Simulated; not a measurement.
**BAuI4: what a guessed cell relaxes into**

Aim: relax a trial structure of BAuI4 and see where it ends.

Computed with an electronic-structure code (DFT PBE, scalar-relativistic, plane waves, PAW, unless a step's input says otherwise).

### Step 1. The system as given

The structure is cubic, space group F-43m (No. 216). The conventional cell has a = 9.242 Å, b = 9.242 Å, c = 9.242 Å, α = 90.00°, β = 90.00°, γ = 90.00°. Around B (site symmetry -43m) lie 12 I at 3.83 Å and 4 Au at 4.00 Å. Au (site symmetry -43m) is surrounded by 12 I at 3.83 Å and 4 B at 4.00 Å. Around I (site symmetry 3m) lie 6 I at 3.25 to 3.28 Å and 3 Au at 3.83 Å.

Coordinates:

```cif
data_structure
_symmetry_space_group_name_H-M 'F-43m'
_symmetry_Int_Tables_number 216
_cell_length_a 9.2423
_cell_length_b 9.2423
_cell_length_c 9.2423
_cell_angle_alpha 90.000
_cell_angle_beta 90.000
_cell_angle_gamma 90.000
_cell_volume 789.49
loop_
_atom_site_label
_atom_site_type_symbol
_atom_site_symmetry_multiplicity
_atom_site_Wyckoff_symbol
_atom_site_fract_x
_atom_site_fract_y
_atom_site_fract_z
_atom_site_occupancy
B1 B 4 c 0.25000 0.25000 0.25000 1
Au1 Au 4 a 0.00000 0.00000 0.00000 1
I1 I 16 e 0.87450 0.37450 0.12550 1
```

The cell is invented: species swapped into a database cell of ZrCu4Ag (F-43m, No. 216), with B on the Zr sites, I on the Cu sites and Au on the Ag sites. Lengths come from tabulated atomic sizes and are only a guess.

### Step 2. A first look at the guess

Contents of input.yaml:

```yaml
crystal:
  lattice:
    - [0.0, 4.62116733, 4.62116733]
    - [4.62116733, 0.0, 4.62116733]
    - [4.62116733, 4.62116733, 0.0]
  atoms:
    - { symbol: B, position: [0.75, 0.75, 0.75] }
    - { symbol: Au, position: [0.0, 0.0, 0.0] }
    - { symbol: I, position: [0.87650383, 0.37449872, 0.37449872] }
    - { symbol: I, position: [0.37449872, 0.37449872, 0.37449872] }
    - { symbol: I, position: [0.37449872, 0.87650383, 0.37449872] }
    - { symbol: I, position: [0.37449872, 0.37449872, 0.87650383] }
basis:
  ecutwfc: 420
kpoints:
  mp_grid: { grid: [4, 4, 4] }
hamiltonian:
  xc: pbe
scf:
  occupations: { method: gaussian, width: 0.1 }
  lower_state_search: "off"
output:
  forces: true
  stress: true
  eigenvalues: true
```

Command:

```console
dft run input.yaml --threads 1 --pin off --max-ram 2048MiB --backend cpu --events-out ev --progress --plain --runs-dir out
```

The program printed, cut to the lines that bear on the results:

```text
[...]
SCF converged after 8 iterations
Free energy (F): -43347.722311 eV
[...]
E sigma→0 (E₀):  -43347.713666 eV
Entropy (-TS):   -0.017289 eV (-2.881 meV/atom)
Fermi energy:    7.050375 eV
[...]
--- Forces (eV/Å), atoms counted from 1 ---
  atom   1  B     -0.00000000     0.00000000     0.00000000
  atom   2  Au    -0.00000000     0.00000000     0.00000000
  atom   3  I     -0.10760707     0.10760707     0.10760707
  atom   4  I     -0.10760707    -0.10760707    -0.10760707
  atom   5  I      0.10760707    -0.10760707     0.10760707
  atom   6  I      0.10760707     0.10760707    -0.10760707
[...]
--- Stress (GPa, compression-positive) ---
        2.067632       0.000000      -0.000000
        0.000000       2.067632      -0.000000
        0.000000      -0.000000       2.067632
  P = ⅓ Tr σ = 2.0676 GPa (20.676 kbar)
--- Band table (eV; the first three rows and the last of 8) ---
[...]
```

It took 5.5 s on 1 thread of Arm Neoverse V2, shared host; peak memory 0.41 GiB.

The probe gives pressure 2.1 GPa, largest force 0.19 eV/Å, gap on this mesh none (metal). The relaxation goes to the converged mesh at once.

(Continued in part 2 of 3.)
